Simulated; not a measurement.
# AsH4+ (singlet): one geometry, many settings

Aim: run AsH4+ (singlet) at one geometry under a spread of methods and options, and see what each costs and gives.

Method: the settings change from run to run; program: unnamed code, Gaussian basis.

7 further runs of the same task are left out: 3 that didn't finish, 4 set aside as unsound or not needed.

### Step 1. The system

The geometry is a PBE0/def2-TZVP stationary point (not a proven minimum). No spin-orbit coupling is included. The filled d shell of As may be among the frozen orbitals whatever the setting's name suggests; the logs give the count.

5 atoms, charge 1, spin multiplicity 1.

Atoms are counted from 1 here; the program's logs count them from 0.

Bond lengths: As1–H2 1.490 Å, As1–H3 1.490 Å, As1–H4 1.490 Å, As1–H5 1.490 Å. Angles: H2–As1–H3 109.5°, H2–As1–H4 109.5°, H2–As1–H5 109.5°, H3–As1–H4 109.5°, H3–As1–H5 109.5°, H4–As1–H5 109.5°.

### Step 2. HF/6-31G

Contents of in.yaml:

```yaml
crystal:
  periodic: [false, false, false]
  atoms:
    - {symbol: As, position_ang: [0.000000, 0.000000, 0.000000]}
    - {symbol: H, position_ang: [0.859076, 0.861798, 0.860132]}
    - {symbol: H, position_ang: [-0.862586, -0.857884, 0.860532]}
    - {symbol: H, position_ang: [-0.858082, 0.858870, -0.864044]}
    - {symbol: H, position_ang: [0.861592, -0.862784, -0.856620]}
basis:
  gaussian: {orbitals: 6-31G}
total_charge: 1
magnetization: {spin_polarized: true, initial_magnetization: 0}
hamiltonian: {xc: hf}
output: {forces: true, orbitals: {seedname: orbitals}}
```

The run is started by

```console
$ dft run in.yaml --threads 1 --pin off --events-out ev --progress --plain --max-ram 2393MiB
```

What it wrote:

```text
Functional definition: HF
  name "HF"
  cite "Fock, Z. Phys. 61, 126 (1930) doi:10.1007/BF01340294"
  parent pbe
  exchange = exact_x
  correlation = 0
378 factors; integrals over basis functions are off by at most 3.5e-4 eV
mean field evaluation 1: about -60840.2772 eV, gradient 6.6e0 eV
mean field evaluation 2: about -60840.2800 eV, gradient 6.6e0 eV
mean field evaluation 4: about -60840.6344 eV, gradient 9.0e-1 eV
mean field evaluation 8: about -60840.6368 eV, gradient 2.3e-5 eV
mean field -60840.63684045 eV, -2235.8521646216 hartree, gradient 2.5e-5 eV, S^2 0.000000; 0 other end points of the search recorded, 0 dependent functions left out
the calculation of the forces begins
reference -60840.63684045 eV, -2235.8521646216 hartree; 18, 18 occupied and 19, 19 virtual orbitals, 378 factors
Total energy: -60840.63684045 eV, -2235.8521646216 hartree
Atom 0 at     0.000000     0.000000     0.000000 Å, force    -0.000000     0.000000     0.000000 eV/Å
Atom 1 at     0.859076     0.861798     0.860132 Å, force    -0.178468    -0.179034    -0.178687 eV/Å
Atom 2 at    -0.862586    -0.857884     0.860532 Å, force     0.179197     0.178221    -0.178770 eV/Å
Atom 3 at    -0.858082     0.858870    -0.864044 Å, force     0.178262    -0.178425     0.179500 eV/Å
Atom 4 at     0.861592    -0.862784    -0.856620 Å, force    -0.178991     0.179238     0.177957 eV/Å
Dipole moment:    -0.000000     0.000000     0.000000 e Å
```

It took 0.39 s on 1 thread of Arm Neoverse V2, shared host.

From the report: ⟨S²⟩ of the determinant 0.000 (pure singlet: 0.00).

### Step 3. BCCD/STO-3G

in.yaml: that of step 2 with these lines changed.

```diff
@@ -9,6 +9,7 @@
 basis:
-  gaussian: {orbitals: 6-31G}
+  gaussian: {orbitals: STO-3G}
 total_charge: 1
 magnetization: {spin_polarized: true, initial_magnetization: 0}
-hamiltonian: {xc: hf}
-output: {forces: true, orbitals: {seedname: orbitals}}
+hamiltonian: {xc: {name: PBE}}
+correlation: {method: bccd, electrons: outside_noble_gas}
+output: {forces: true}
```

The command is unchanged.

What it wrote, shortened:

```text
Functional definition: PBE
  name "PBE"
  cite "Perdew, Burke & Ernzerhof, Phys. Rev. Lett. 77, 3865 (1996) doi:10.1103/PhysRevLett.77.3865"
  parent pbe
[...]
231 factors; integrals over basis functions are off by at most 3.8e-5 eV
[...]
mean field -60200.70814368 eV, -2212.3352187747 hartree, gradient 1.5e-6 eV, S^2 0.000000; 0 other end points of the search recorded, 0 dependent functions left out
14 core orbitals not correlated: weight in the atoms' cores, before any rotation towards them, 0.990 or more for the frozen orbitals, at most 0.002 for the correlated occupied ones
reference -60174.70862925 eV, -2211.3797542423 hartree; 4, 4 occupied and 4, 4 virtual orbitals, 231 factors
second order -1.15810206 eV of doubles, -0.04594668 eV of singles
cycle   1  -1.60082652 eV  change   -4.0e-1 eV  update   5.2e-2
[...]
cycle   7  -1.82877957 eV  change   -2.9e-6 eV  update   1.9e-6
[...]
Total energy: -60176.53740881 eV, -2211.4469606518 hartree
Atom 0 at     0.000000     0.000000     0.000000 Å, force     0.000000    -0.000000    -0.000000 eV/Å
Atom 1 at     0.859076     0.861798     0.860132 Å, force     0.118416     0.118791     0.118562 eV/Å
Atom 2 at    -0.862586    -0.857884     0.860532 Å, force    -0.118900    -0.118251     0.118617 eV/Å
Atom 3 at    -0.858082     0.858870    -0.864044 Å, force    -0.118279     0.118387    -0.119101 eV/Å
Atom 4 at     0.861592    -0.862784    -0.856620 Å, force     0.118763    -0.118927    -0.118078 eV/Å
Dipole moment:    -0.000000    -0.000000     0.000000 e Å
```

Wall time 0.99 s (1 thread of Arm Neoverse V2, shared host).

From the report: ⟨S²⟩ of the determinant 0.000 (pure singlet: 0.00); correlation -1.8288 eV; largest double amplitude 0.07.

### Step 4. CCSD(T)/6-31G

in.yaml: that of step 3 with these lines changed.

```diff
@@ -9,7 +9,6 @@
 basis:
-  gaussian: {orbitals: STO-3G}
+  gaussian: {orbitals: 6-31G}
 total_charge: 1
 magnetization: {spin_polarized: true, initial_magnetization: 0}
-hamiltonian: {xc: {name: PBE}}
-correlation: {method: bccd, electrons: outside_noble_gas}
-output: {forces: true}
+hamiltonian: {xc: {name: r2SCAN}}
+correlation: {method: ccsd_t, electrons: valence}
```

The command is unchanged.

What it wrote, shortened:

```text
Functional definition: r2SCAN
  name "r2SCAN"
  cite "Furness, Kaplan, Ning, Perdew & Sun, J. Phys. Chem. Lett. 11, 8208 (2020) doi:10.1021/acs.jpclett.0c02405"
  cite "Furness, Kaplan, Ning, Perdew & Sun, J. Phys. Chem. Lett. 11, 9248 (2020) doi:10.1021/acs.jpclett.0c03077"
  parent r2scan
[...]
378 factors; integrals over basis functions are off by at most 3.5e-4 eV
[...]
mean field -60887.01560252 eV, -2237.5565526913 hartree, gradient 6.9e-6 eV, S^2 0.000000; 0 other end points of the search recorded, 0 dependent functions left out
9 core orbitals not correlated: weight in the atoms' cores, before any rotation towards them, 1.000 or more for the frozen orbitals, at most 0.000 for the correlated occupied ones
reference -60840.42091204 eV, -2235.8442293990 hartree; 9, 9 occupied and 19, 19 virtual orbitals, 378 factors
second order -5.95969768 eV of doubles, -0.15545715 eV of singles
cycle   1  -6.10507815 eV  change    3.3e-3 eV  update   5.5e-2
[...]
cycle   8  -6.37161514 eV  change   -1.2e-5 eV  update   3.8e-6
perturbative correction -0.06183627 eV, -0.0022724410 hartree
Total energy: -60846.85436344 eV, -2236.0806543773 hartree
```

Wall time 2 s (1 thread of Arm Neoverse V2, shared host).

From the report: ⟨S²⟩ of the determinant 0.000 (pure singlet: 0.00); correlation -6.4335 eV; T1 0.011; largest double amplitude 0.05. The orbitals are Kohn-Sham ones, so correlation energy and T1 don't compare with those on Hartree-Fock orbitals.

### Step 5. CISD/aug-cc-pVDZ

in.yaml: that of step 4 with these lines changed.

```diff
@@ -9,6 +9,6 @@
 basis:
-  gaussian: {orbitals: 6-31G}
+  gaussian: {orbitals: aug-cc-pVDZ}
 total_charge: 1
-magnetization: {spin_polarized: true, initial_magnetization: 0}
-hamiltonian: {xc: {name: r2SCAN}}
-correlation: {method: ccsd_t, electrons: valence}
+hamiltonian: {pseudopotentials: {relativity: scalar}}
+correlation: {active_space: {ras: {orbitals: [4, 0, 54], electrons: 8, max_holes: 2, max_particles: 2}, fixed_orbitals: true}}
+output: {forces: true}
```

The command is unchanged.

What it wrote, shortened:

```text
Functional definition: HF
  name "HF"
  cite "Fock, Z. Phys. 61, 126 (1930) doi:10.1007/BF01340294"
  parent pbe
[...]
759 factors; integrals over basis functions are off by at most 7.4e-4 eV
[...]
mean field -61378.20758797 eV, -2255.6075252145 hartree, gradient 4.1e-7 eV, S^2 0.000000; 0 other end points of the search recorded, 0 dependent functions left out
reference -61378.20758797 eV, -2255.6075252145 hartree; 18, 18 occupied and 54, 54 virtual orbitals, 759 factors
state -61382.18353413 eV, -2255.7536385409 hartree
[...]
Total energy: -61382.18353413 eV, -2255.7536385409 hartree
Relativity: scalar
Atom 0 at     0.000000     0.000000     0.000000 Å, force     0.000000     0.000000     0.000000 eV/Å
Atom 1 at     0.859076     0.861798     0.860132 Å, force    -0.045592    -0.045736    -0.045647 eV/Å
Atom 2 at    -0.862586    -0.857884     0.860532 Å, force     0.045778     0.045528    -0.045668 eV/Å
Atom 3 at    -0.858082     0.858870    -0.864044 Å, force     0.045539    -0.045581     0.045855 eV/Å
Atom 4 at     0.861592    -0.862784    -0.856620 Å, force    -0.045725     0.045788     0.045461 eV/Å
Dipole moment:     0.000000     0.000000     0.000000 e Å
```

Wall time 3.7 s (1 thread of Arm Neoverse V2, shared host); peak memory 0.38 GiB.

From the report: 16,635 determinants.

### Step 6. HF/def2-SVPD

Contents of in.yaml:

```yaml
crystal:
  periodic: [false, false, false]
  atoms:
    - {symbol: As, position_ang: [0.000000, 0.000000, 0.000000]}
    - {symbol: H, position_ang: [0.859076, 0.861798, 0.860132]}
    - {symbol: H, position_ang: [-0.862586, -0.857884, 0.860532]}
    - {symbol: H, position_ang: [-0.858082, 0.858870, -0.864044]}
    - {symbol: H, position_ang: [0.861592, -0.862784, -0.856620]}
basis:
  gaussian: {orbitals: def2-SVPD, fitting: {mean_field: def2-universal-jkfit}}
total_charge: 1
magnetization: {spin_polarized: false}
hamiltonian: {xc: hf}
output: {orbitals: {seedname: orbitals}}
```

The command is unchanged.

What it wrote:

```text
Functional definition: HF
  name "HF"
  cite "Fock, Z. Phys. 61, 126 (1930) doi:10.1007/BF01340294"
  parent pbe
  exchange = exact_x
  correlation = 0
338 factors; integrals over basis functions are off by at most 3.4e-1 eV
mean field evaluation 1: about -60842.9433 eV, gradient 1.1e1 eV
mean field evaluation 2: about -60843.4823 eV, gradient 4.1e0 eV
mean field evaluation 4: about -60843.5441 eV, gradient 2.0e-1 eV
mean field evaluation 8: about -60843.5456 eV, gradient 2.1e-5 eV
mean field -60843.54556970 eV, -2235.9590584500 hartree, gradient 2.1e-5 eV, S^2 0.000000; 0 other end points of the search recorded, 0 dependent functions left out
reference -60843.54556970 eV, -2235.9590584500 hartree; 18, 18 occupied and 52, 52 virtual orbitals, 338 factors
Total energy: -60843.54556970 eV, -2235.9590584500 hartree
```

It took 0.18 s on 1 thread of Arm Neoverse V2, shared host.

### Step 7. CCSD on RHF/aug-cc-pVDZ

in.yaml: that of step 6 with these lines changed.

```diff
@@ -9,6 +9,5 @@
 basis:
-  gaussian: {orbitals: def2-SVPD, fitting: {mean_field: def2-universal-jkfit}}
+  gaussian: {orbitals: aug-cc-pVDZ}
 total_charge: 1
 magnetization: {spin_polarized: false}
-hamiltonian: {xc: hf}
-output: {orbitals: {seedname: orbitals}}
+correlation: {method: ccsd, electrons: outside_noble_gas}
```

Launched as before.

What it wrote, shortened:

```text
Functional definition: HF
  name "HF"
  cite "Fock, Z. Phys. 61, 126 (1930) doi:10.1007/BF01340294"
  parent pbe
[...]
758 factors; integrals over basis functions are off by at most 7.4e-4 eV
[...]
mean field -60850.24456966 eV, -2236.2052421577 hartree, gradient 4.6e-7 eV, S^2 0.000000; 0 other end points of the search recorded, 0 dependent functions left out
14 core orbitals not correlated: weight in the atoms' cores, before any rotation towards them, 1.000 or more for the frozen orbitals, at most 0.000 for the correlated occupied ones
reference -60850.24456966 eV, -2236.2052421577 hartree; 4, 4 occupied and 54, 54 virtual orbitals, 758 factors
second order -3.36206731 eV of doubles, -0.00000000 eV of singles
cycle   1  -3.95066421 eV  change   -5.9e-1 eV  update   5.3e-2
[...]
cycle   8  -4.16453971 eV  change   -1.5e-6 eV  update   3.2e-6
Total energy: -60854.40910937 eV, -2236.3582861692 hartree
```

Run time: 1 s. Hardware: 1 thread of Arm Neoverse V2, shared host.

From the report: correlation -4.1645 eV; T1 0.009; largest double amplitude 0.03.

### Step 8. CCSDT on UHF/6-31G

in.yaml: that of step 7 with these lines changed.

```diff
@@ -9,5 +9,6 @@
 basis:
-  gaussian: {orbitals: aug-cc-pVDZ}
+  gaussian: {orbitals: 6-31G}
 total_charge: 1
-magnetization: {spin_polarized: false}
-correlation: {method: ccsd, electrons: outside_noble_gas}
+magnetization: {spin_polarized: true, initial_magnetization: 0}
+correlation: {method: ccsdt, electrons: outside_noble_gas}
+output: {forces: true}
```

Same command.

What it wrote, shortened:

```text
Functional definition: HF
  name "HF"
  cite "Fock, Z. Phys. 61, 126 (1930) doi:10.1007/BF01340294"
  parent pbe
[...]
669 factors; integrals over basis functions are off by at most 3.1e-8 eV
[...]
mean field -60840.63718558 eV, -2235.8521773052 hartree, gradient 6.7e-7 eV, S^2 0.000000; 0 other end points of the search recorded, 0 dependent functions left out
14 core orbitals not correlated: weight in the atoms' cores, before any rotation towards them, 0.999 or more for the frozen orbitals, at most 0.000 for the correlated occupied ones
reference -60840.63718558 eV, -2235.8521773052 hartree; 4, 4 occupied and 19, 19 virtual orbitals, 669 factors
second order -1.82510306 eV of doubles, -0.00000000 eV of singles
cycle   1  -2.26561771 eV  change   -4.4e-1 eV  update   5.4e-2
[...]
cycle  10  -2.52072211 eV  change   -4.2e-7 eV  update   2.2e-7
[...]
Total energy: -60843.15790769 eV, -2235.9448121341 hartree
Atom 0 at     0.000000     0.000000     0.000000 Å, force     0.000000     0.000000     0.000000 eV/Å
Atom 1 at     0.859076     0.861798     0.860132 Å, force     0.129729     0.130140     0.129889 eV/Å
Atom 2 at    -0.862586    -0.857884     0.860532 Å, force    -0.130259    -0.129549     0.129949 eV/Å
Atom 3 at    -0.858082     0.858870    -0.864044 Å, force    -0.129579     0.129698    -0.130480 eV/Å
Atom 4 at     0.861592    -0.862784    -0.856620 Å, force     0.130109    -0.130289    -0.129359 eV/Å
Dipole moment:     0.000000    -0.000000     0.000000 e Å
```

It took 4.4 s on 1 thread of Arm Neoverse V2, shared host.

From the report: ⟨S²⟩ of the determinant 0.000 (pure singlet: 0.00); correlation -2.5207 eV; T1 0.005; largest double amplitude 0.05.

### Step 9. BCCD on UHF/6-31G

in.yaml: that of step 8 with these lines changed.

```diff
@@ -12,3 +12,4 @@
 magnetization: {spin_polarized: true, initial_magnetization: 0}
-correlation: {method: ccsdt, electrons: outside_noble_gas}
+correlation: {method: bccd, electrons: outside_noble_gas}
+accuracy: high
 output: {forces: true}
```

The command is unchanged.

What it wrote, shortened:

```text
Functional definition: HF
  name "HF"
  cite "Fock, Z. Phys. 61, 126 (1930) doi:10.1007/BF01340294"
  parent pbe
[...]
676 factors; integrals over basis functions are off by at most 3.9e-9 eV
[...]
mean field -60840.63718557 eV, -2235.8521773048 hartree, gradient 2.8e-8 eV, S^2 0.000000; 0 other end points of the search recorded, 0 dependent functions left out
14 core orbitals not correlated: weight in the atoms' cores, before any rotation towards them, 0.999 or more for the frozen orbitals, at most 0.000 for the correlated occupied ones
reference -60840.63718557 eV, -2235.8521773048 hartree; 4, 4 occupied and 19, 19 virtual orbitals, 676 factors
second order -1.82510306 eV of doubles, -0.00000000 eV of singles
cycle   1  -2.26835076 eV  change   -4.4e-1 eV  update   5.3e-2
[...]
cycle  16  -2.48605681 eV  change  -1.8e-11 eV  update  1.9e-10
[...]
Total energy: -60843.12324239 eV, -2235.9435382075 hartree
Atom 0 at     0.000000     0.000000     0.000000 Å, force    -0.000000     0.000000     0.000000 eV/Å
Atom 1 at     0.859076     0.861798     0.860132 Å, force     0.118379     0.118754     0.118525 eV/Å
Atom 2 at    -0.862586    -0.857884     0.860532 Å, force    -0.118863    -0.118215     0.118581 eV/Å
Atom 3 at    -0.858082     0.858870    -0.864044 Å, force    -0.118243     0.118351    -0.119065 eV/Å
Atom 4 at     0.861592    -0.862784    -0.856620 Å, force     0.118726    -0.118890    -0.118042 eV/Å
Dipole moment:    -0.000000     0.000000     0.000000 e Å
```

Run time: 1.8 s. Hardware: 1 thread of Arm Neoverse V2, shared host.

From the report: ⟨S²⟩ of the determinant 0.000 (pure singlet: 0.00); correlation -2.4861 eV; largest double amplitude 0.05.

### Step 10. CCSD(T) on RHF/6-31G

in.yaml: that of step 9 with these lines changed.

```diff
@@ -11,5 +11,5 @@
 total_charge: 1
-magnetization: {spin_polarized: true, initial_magnetization: 0}
-correlation: {method: bccd, electrons: outside_noble_gas}
-accuracy: high
+magnetization: {spin_polarized: false}
+hamiltonian: {pseudopotentials: {relativity: scalar}}
+correlation: {method: ccsd_t, electrons: outside_noble_gas}
 output: {forces: true}
```

Launched as before.

What it wrote, shortened:

```text
Functional definition: HF
  name "HF"
  cite "Fock, Z. Phys. 61, 126 (1930) doi:10.1007/BF01340294"
  parent pbe
[...]
381 factors; integrals over basis functions are off by at most 3.4e-4 eV
[...]
mean field -61377.08272730 eV, -2255.5661873475 hartree, gradient 1.8e-6 eV, S^2 0.000000; 0 other end points of the search recorded, 0 dependent functions left out
14 core orbitals not correlated: weight in the atoms' cores, before any rotation towards them, 0.999 or more for the frozen orbitals, at most 0.000 for the correlated occupied ones
reference -61377.08272730 eV, -2255.5661873475 hartree; 4, 4 occupied and 19, 19 virtual orbitals, 381 factors
second order -1.83694525 eV of doubles, -0.00000000 eV of singles
cycle   1  -2.27871573 eV  change   -4.4e-1 eV  update   5.3e-2
[...]
cycle   8  -2.50036464 eV  change    3.6e-6 eV  update   1.0e-6
perturbative correction -0.02788209 eV, -0.0010246478 hartree
[...]
Total energy: -61379.61097403 eV, -2255.6590987009 hartree
Relativity: scalar
Atom 0 at     0.000000     0.000000     0.000000 Å, force    -0.000000    -0.000000     0.000000 eV/Å
Atom 1 at     0.859076     0.861798     0.860132 Å, force     0.078832     0.079082     0.078929 eV/Å
Atom 2 at    -0.862586    -0.857884     0.860532 Å, force    -0.079154    -0.078723     0.078966 eV/Å
Atom 3 at    -0.858082     0.858870    -0.864044 Å, force    -0.078741     0.078813    -0.079289 eV/Å
Atom 4 at     0.861592    -0.862784    -0.856620 Å, force     0.079063    -0.079172    -0.078607 eV/Å
Dipole moment:    -0.000000    -0.000000    -0.000000 e Å
```

Wall time 0.54 s (1 thread of Arm Neoverse V2, shared host).

From the report: correlation -2.5282 eV; T1 0.005; largest double amplitude 0.05.

### Step 11. All runs side by side

Where basis and cores are those of an earlier FCI/6-31G run (-60843.1586 eV), and the state is the same kind, the miss against it is given.

```tsv
level	correlated	functions	energy (eV)	from FCI (meV)	time
HF/6-31G		37	-60840.6368	2521.7	0.39 s
BCCD/STO-3G (on PBE orbitals)	outside noble gas	22	-60176.5374		0.99 s
CCSD(T)/6-31G (on r2SCAN orbitals)	valence	37	-60846.8544		2 s
CISD/aug-cc-pVDZ (relativity set)	outside noble gas	72	-61382.1835		3.7 s
HF/def2-SVPD		70	-60843.5456		0.18 s
CCSD on RHF/aug-cc-pVDZ	outside noble gas	72	-60854.4091		1 s
CCSDT on UHF/6-31G	outside noble gas	37	-60843.1579	0.7	4.4 s
BCCD on UHF/6-31G	outside noble gas	37	-60843.1232	35.3	1.8 s
CCSD(T) on RHF/6-31G (relativity set)	outside noble gas	37	-61379.6110		0.54 s
```

### Step 12. Outcome

| quantity | value |
| --- | --- |
| runs | 9 |
| quickest | HF/def2-SVPD, 0.18 s |
| slowest | CCSDT on UHF/6-31G, 4.4 s |

Total energies in different bases, with other cores or another treatment of relativity can't be set against each other. CCSDT on UHF/6-31G took 25 times as long as HF/def2-SVPD; the jobs differ in more than the method. Among the correlated runs with a miss given, it spans +1 to +35 meV. Hartree-Fock, CASSCF and CASCI lack dynamic correlation by design.
